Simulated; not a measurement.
# SiGe: a test of stability by relaxation

This session takes SiGe and sets out to disturb the structure and relax it again.

Computed with an electronic-structure code (DFT r2SCAN, scalar-relativistic, plane waves, PAW, unless a step's input says otherwise).

2 further runs of the same task are left out: 2 set aside as unsound or not needed.

## 1. The system as given

It takes space group P6_3mc (No. 186, hexagonal). Conventional cell: a = 3.904 Å, b = 3.904 Å, c = 6.454 Å, α = 90.00°, β = 90.00°, γ = 120.00°. Si (site symmetry 3m) has 4 Ge at 2.40 to 2.41 Å as nearest neighbours. Around Ge (site symmetry 3m) lie 4 Si at 2.40 to 2.41 Å.

As a file:

```cif
data_structure
_symmetry_space_group_name_H-M 'P6_3mc'
_symmetry_Int_Tables_number 186
_cell_length_a 3.9044
_cell_length_b 3.9044
_cell_length_c 6.4537
_cell_angle_alpha 90.000
_cell_angle_beta 90.000
_cell_angle_gamma 120.000
_cell_volume 85.20
loop_
_atom_site_label
_atom_site_type_symbol
_atom_site_symmetry_multiplicity
_atom_site_Wyckoff_symbol
_atom_site_fract_x
_atom_site_fract_y
_atom_site_fract_z
_atom_site_occupancy
Si1 Si 2 b 0.66667 0.33333 0.87447 1
Ge1 Ge 2 b 0.66667 0.33333 0.50053 1
```

It goes back to an entry of the Materials Project, which need not be the stable form.

It is built from the cell relaxed beforehand with the same method (21.30 Å³/atom).

## 2. The reference cell

The cell is repeated 2 times, 8 atoms in all. The reference gives a free energy of -19767.6138 eV, pressure 0.02 GPa, largest force 0.007 eV/Å and gap on the mesh 0.66 eV. It was computed beforehand with the settings of the runs below.

## 3. Breaking the symmetry

A zone-boundary wave of random shape, sigma 0.25 Å. Displacements in the unstrained cell, with the mean shift removed:

```csv
atom,ux (Å),uy (Å),uz (Å)
Si1,0.340,-0.278,0.529
Si2,-0.340,0.278,-0.529
Si3,-0.363,0.219,-0.011
Si4,0.363,-0.219,0.011
Ge5,0.302,-0.101,0.274
Ge6,-0.302,0.101,-0.274
Ge7,-0.326,-0.137,-0.255
Ge8,0.326,0.137,0.255
```

## 4. The disturbed cell, one point

File input.yaml:

```yaml
crystal:
  lattice:
    - [3.9043776432, 0.0, 0.0]
    - [-1.9521888216, 3.381290225, 0.0]
    - [0.0, 0.0, 12.9073593344]
  atoms:
    - { symbol: Si, position: [0.712721641, 0.2511588832, 0.4782405357] }
    - { symbol: Si, position: [0.6206116923, 0.4155077835, 0.8962256163] }
    - { symbol: Si, position: [0.2728016721, 0.7314193367, 0.186408913] }
    - { symbol: Si, position: [0.3938649946, 0.6019139966, 0.688057239] }
    - { symbol: Ge, position: [0.729170591, 0.3035663826, 0.2715104058] }
    - { symbol: Ge, position: [0.6041627423, 0.3631002841, 0.7290224422] }
    - { symbol: Ge, position: [0.2294642003, 0.6260234901, -0.0194785612] }
    - { symbol: Ge, position: [0.4372024664, 0.7073098432, 0.5200114092] }
basis:
  ecutwfc: 500
kpoints:
  mp_grid: { grid: [6, 6, 2] }
hamiltonian:
  xc: r2scan
scf:
  occupations: { method: gaussian, width: 0.05 }
output:
  forces: true
  stress: true
  eigenvalues: true
  write_density: true
  write_potential: true
  elf: true
  volumetric_format: npy
```

Started as:

```sh
> dft run input.yaml --threads 1 --pin off --max-ram 2560MiB --backend cpu --events-out ev --progress --plain --runs-dir out
```

The program printed:

```text
Warning: RAYON_NUM_THREADS=1 ignored (pool sized by the plan → 1); use --threads N
Engine: dft, x86_64-unknown-linux-gnu
Pseudopotentials: kind: paw
Pseudopotential: Si, paw, valence charge 4, recommended cutoff 500 eV (meta_gga), Si.paw
Pseudopotential: Ge, paw, valence charge 14, recommended cutoff 500 eV (meta_gga), Ge.paw
Functional definition: r2SCAN
  parameter k0 = 0.174
  parameter k1 = 0.065
  parameter a1 = 4.9479
  exchange = r2scan_x(k0 = k0, k1 = k1, a1 = a1)
  correlation = r2scan_c
Crystal: 8 atoms, lattice volume = 170.401 Å³
Basis set: ecut = 500 eV, 4325 PW (Γ), exchange–correlation on 120×120×384 points (64 copies of the dense FFT grid, shifted against one another)
Bands: 44, of which v1, the nominal top of the filled ones, is band 36 counted from 1 (35 counted from 0)
Symmetry: 1 space group operations
Space group: P1 (ITA 1), of the structure as read, at distance tolerance 5.5e-5 Å
k-points: 40 of 72 (time reversal used)
Non-local potential: Si, projectors of the file, l = 0: 2, l = 1: 2, l = 2: 2
Non-local potential: Ge, projectors of the file, l = 0: 2, l = 1: 2, l = 2: 3, l = 3: 1
PAW form: soft (Blöchl's): semilocal exchange-correlation on the pseudo side does not see the compensation charge
PAW frozen core: Si, regenerated for the run's functional (the file was generated under x = pbe(κ = 0.804, μ = 0.2195149727645171), c = pbe(β = 0.06672455060314922))
PAW frozen core: Ge, regenerated for the run's functional (the file was generated under x = pbe(κ = 0.804, μ = 0.2195149727645171), c = pbe(β = 0.06672455060314922))
PAW one-centre angular grid: Si, 302 points (default); XC on 160 Gauss nodes
PAW one-centre angular grid: Ge, 590 points (default); XC on 160 Gauss nodes
Initial density: superposition of atomic densities (neutral atoms: chi_scale 0, normalization atom), corrected by the library's trained network
Initial wavefunctions: pseudopotential atomic-orbital guess
Functional: x = r2scan, c = r2scan; τ floored in thin density (d = 2e-4 eV/Å³)
SCF iter   1: F=—  HF=-19754.270450 eV  |F-HF|=—  |Δ(HF+E_count)|=         —  Δρ=6.99e-3  dr2=1.10e-1  dr2_τ=8.53e-2  ethr=1.77e-3  ⟨swp⟩=7.4  Hψ=7519  notcnv=0  defer=5
preconditioner: auto → Kerker (q_TF=auto, 2.363 Å⁻¹)  [metal: Δε(μ)=0.054 eV  Ē_g=8.295 eV  σ=0.050 eV  W_gap=0.49  n_scr=38 (ndim 8)  ℏωp=16.1 eV  f_vac=0.004  D(μ)=2.03/eV (n_scr^D=6)]
SCF iter   2: F=—  HF=-19754.303265 eV  |F-HF|=—  |Δ(HF+E_count)|=   3.28e-2  Δρ=3.83e-3  dr2=3.80e-2  dr2_τ=1.68e-4  ethr=1.53e-4  ⟨swp⟩=2.0  Hψ=3731  notcnv=0  defer=109
SCF iter   3: F=—  HF=-19754.299016 eV  |F-HF|=—  |Δ(HF+E_count)|=   4.25e-3  Δρ=1.80e-3  dr2=8.85e-3  dr2_τ=6.05e-5  ethr=5.28e-5  ⟨swp⟩=2.2  Hψ=3072  notcnv=0  defer=109
SCF iter   4: F=—  HF=-19754.297791 eV  |F-HF|=—  |Δ(HF+E_count)|=   1.22e-3  Δρ=3.97e-4  dr2=5.61e-4  dr2_τ=3.67e-6  ethr=1.23e-5  ⟨swp⟩=2.0  Hψ=2297  notcnv=0  defer=109
SCF iter   5: F=—  HF=-19754.297932 eV  |F-HF|=—  |Δ(HF+E_count)|=   1.41e-4  Δρ=1.54e-4  dr2=1.52e-4  dr2_τ=1.05e-6  ethr=7.80e-7  ⟨swp⟩=2.0  Hψ=2929  notcnv=0  defer=109
SCF iter   6: F=—  HF=-19754.297930 eV  |F-HF|=—  |Δ(HF+E_count)|=   2.28e-6  Δρ=7.70e-5  dr2=3.15e-5  dr2_τ=2.36e-7  ethr=2.11e-7  ⟨swp⟩=2.0  Hψ=3087  notcnv=0  defer=109
SCF iter   7: F=—  HF=-19754.297853 eV  |F-HF|=—  |Δ(HF+E_count)|=   7.67e-5  Δρ=3.38e-5  dr2=8.08e-6  dr2_τ=4.00e-8  ethr=4.37e-8  ⟨swp⟩=2.1  Hψ=3061  notcnv=0  defer=109
SCF iter   8: F=—  HF=-19754.297853 eV  |F-HF|=—  |Δ(HF+E_count)|=   8.82e-8  Δρ=1.10e-5  dr2=1.63e-6  dr2_τ=3.40e-9  ethr=1.12e-8  ⟨swp⟩=2.2  Hψ=2843  notcnv=0  defer=109
SCF iter   9: F=—  HF=-19754.297853 eV  |F-HF|=—  |Δ(HF+E_count)|=   1.34e-8  Δρ=5.19e-6  dr2=3.44e-7  dr2_τ=1.14e-9  ethr=2.26e-9  ⟨swp⟩=2.6  Hψ=2950  notcnv=0  defer=109
SCF iter  10: F=-19754.297853 eV  HF=-19754.297853 eV  |F-HF|=1.27e-7  |Δ(HF+E_count)|=   5.64e-9  Δρ=3.95e-6  dr2=9.26e-8  dr2_τ=2.90e-10  ethr=1.39e-10  ⟨swp⟩=14.6  Hψ=13495  notcnv=0
SCF 1 converged in 10 iterations: F = -19754.297853 eV  dr2 = 9.26e-8
SCF converged after 10 iterations
Free energy (F): -19754.297853 eV
Harris-Foulkes:  -19754.297853 eV  (|F-HF|=1.27e-7)
Internal energy: -19754.295024 eV  (E = F + TS)
E sigma→0 (E₀):  -19754.296439 eV
Entropy (-TS):   -0.002829 eV (-0.354 meV/atom)
Fermi energy:    7.418916 eV
--- Per-component energies (eV) ---
  E_band       = -674.728890
  E_kinetic    = 618.253452
  E_local      = -11153.015717  (includes V_loc(G=0)·N_el)
  E_nonlocal   = 1788.190704
  E_hartree    = 4916.308524
  E_xc         = -488.104303
  E_vxc        = -478.836802  (∫ρ·V_xc dr)
  E_paw        = -10210.933665  (= ΣΔE_a)
  E_vpaw       = -1305.875178  (= ΣTr[D̂ρ^β])
  E_aug_tail   = 0.000086  (compensation charges beyond the density's cutoff)
  E_vtau       = 23.940089  (kinetic-family band-sum trace: ∫τ·v_τ [+ j·A + Jᵃ·Aᵃ] dr)
  E_ewald      = -5220.345310
  E_core_change = -4.648795  (= ΣΔE_core)
  E_smearing   = -0.002829  (= −TS)
  E_closure    = 0.000000  (closes the sum)
  Σ components = -19754.297853   (vs F -19754.297853, Δ=0.00e0)
--- Forces (eV/Å), atoms counted from 1 ---
  atom   1  Si    -0.06050320    10.36795993    -4.38415545
  atom   2  Si     0.31899661    -1.31567591     3.51335264
  atom   3  Si     1.74979129    -0.21127190    -1.62045567
  atom   4  Si   -26.01783990    16.12176582    -8.54899212
  atom   5  Ge    -1.66565386    -0.25561987     1.28853581
  atom   6  Ge    26.14286808   -16.35272320     8.74212612
  atom   7  Ge    -0.18644845     1.61919790     0.71774711
  atom   8  Ge    -0.28115505    -9.97363207     0.29189547
  max |Σ_I F_I| component: 5.55e-5 eV/Å
--- Stress (GPa, compression-positive) ---
       29.244846     -17.544697      12.050354
      -17.544697      24.408178     -13.357921
       12.050354     -13.357921      12.538500
  P = ⅓ Tr σ = 22.0638 GPa (220.638 kbar)
--- Band table (eV; the first three rows and the last of 40) ---
  k-point 0: bands = ["-19.0432", "-18.6625", "-18.6010", "-18.2767", "-18.2277", "-18.1932", "-18.1393", "-18.1347", "-18.0456", "-18.0226", "-17.9977", "-17.9714", "-17.9495", "-17.9412", "-17.9307", "-17.8920", "-17.8781", "-17.8647", "-17.8471", "-17.8423", "-6.7759", "-5.3735", "-4.7245", "-3.6390", "-0.4220", "2.4064", "2.7410", "4.5353", "4.9356", "5.4280", "5.8923", "6.6293", "6.9497", "7.1868", "7.7609", "8.2252", "8.5310", "8.6689", "8.8175", "9.0213", "9.2842", "9.7008", "9.9897", "10.1621"]
  k-point 1: bands = ["-19.0432", "-18.6625", "-18.6010", "-18.2767", "-18.2277", "-18.1932", "-18.1393", "-18.1347", "-18.0456", "-18.0226", "-17.9977", "-17.9714", "-17.9495", "-17.9412", "-17.9307", "-17.8920", "-17.8781", "-17.8647", "-17.8471", "-17.8423", "-6.7708", "-5.4674", "-4.4227", "-3.9314", "0.1562", "0.9846", "4.2632", "4.4168", "5.2322", "5.4418", "5.6290", "5.9801", "6.7715", "7.0009", "7.6172", "8.2084", "8.4927", "8.7414", "8.9110", "9.1730", "9.7524", "9.8856", "10.1095", "10.1786"]
  k-point 2: bands = ["-19.0422", "-18.6624", "-18.6008", "-18.2753", "-18.2267", "-18.1936", "-18.1363", "-18.1346", "-18.0461", "-18.0228", "-17.9956", "-17.9718", "-17.9497", "-17.9420", "-17.9289", "-17.8922", "-17.8776", "-17.8637", "-17.8465", "-17.8426", "-6.4932", "-5.0905", "-4.4083", "-3.3625", "-0.3089", "1.9181", "2.5205", "3.1945", "4.0000", "4.3361", "5.3479", "5.6967", "6.0658", "6.6551", "7.0208", "7.5641", "7.9965", "8.7357", "9.1919", "9.5623", "9.7562", "10.4848", "10.6232", "11.4883"]
  k-point 39: bands = ["-19.0386", "-18.6627", "-18.5910", "-18.2729", "-18.2298", "-18.1930", "-18.1375", "-18.1323", "-18.0401", "-18.0257", "-17.9991", "-17.9659", "-17.9519", "-17.9401", "-17.9280", "-17.8909", "-17.8766", "-17.8670", "-17.8476", "-17.8330", "-4.8514", "-4.2369", "-3.3284", "-1.9307", "-1.3104", "-0.1828", "0.1901", "2.0234", "3.1211", "3.3686", "3.5858", "3.9607", "4.4812", "5.1182", "5.7935", "6.5369", "7.1937", "7.8532", "8.5772", "8.8029", "9.5728", "10.7011", "10.8445", "11.5424"]
```

It took 1.7 min on 1 thread of AMD EPYC (Zen 3), shared host; peak memory 0.83 GiB.

Density in a lattice plane of the grid's cell (edges 3.90 and 12.91 Å, at 0.602 of the third edge), which holds Si and Ge.

Ten even steps from '0' (0.03 e/Å³) to '9' (21.07 e/Å³):
```
01400000
00000000
00000000
00000000
00000000
00000000
00000000
00000000
00010000
00030000
00000000
00000000
00000000
00000000
00000000
00000000
00000000
00000000
00000000
03900000
```
Columns run along the first of these edges and rows up along the second, over one cell in 8 and 20 even steps from the bottom left corner. Atoms in the plane (fractional): Si at (0.39, 0.69), Ge at (0.23, 0.98).

ELF in the same plane.

Values, 12 rows by 6 columns:
```
0.77 0.35 0.46 0.88 0.57 0.79
0.27 0.05 0.09 0.39 0.72 0.70
0.50 0.66 0.60 0.76 0.50 0.39
0.44 0.65 0.30 0.26 0.75 0.58
0.14 0.55 0.61 0.57 0.32 0.08
0.69 0.50 0.11 0.24 0.68 0.63
0.31 0.35 0.38 0.35 0.30 0.31
0.39 0.14 0.05 0.09 0.35 0.48
0.79 0.78 0.62 0.59 0.52 0.50
0.73 0.36 0.58 0.67 0.25 0.45
0.55 0.81 0.77 0.36 0.03 0.08
0.43 0.03 0.15 0.54 0.33 0.49
```
Columns run along the first of these edges and rows up along the second, over one cell in 6 and 12 even steps from the bottom left corner. Atoms in the plane (fractional): Si at (0.39, 0.69), Ge at (0.23, 0.98).

Both are smooth fields of the valence electrons: close to the nuclei they are not physical.

Maxima of ELF outside the ion cores: 0.92 on the Si–Ge line, 1.0 Å from Si; 0.85 beside Si, off the lines to its neighbours, 0.9 Å from Si.

(Continued in part 2 of 2.)
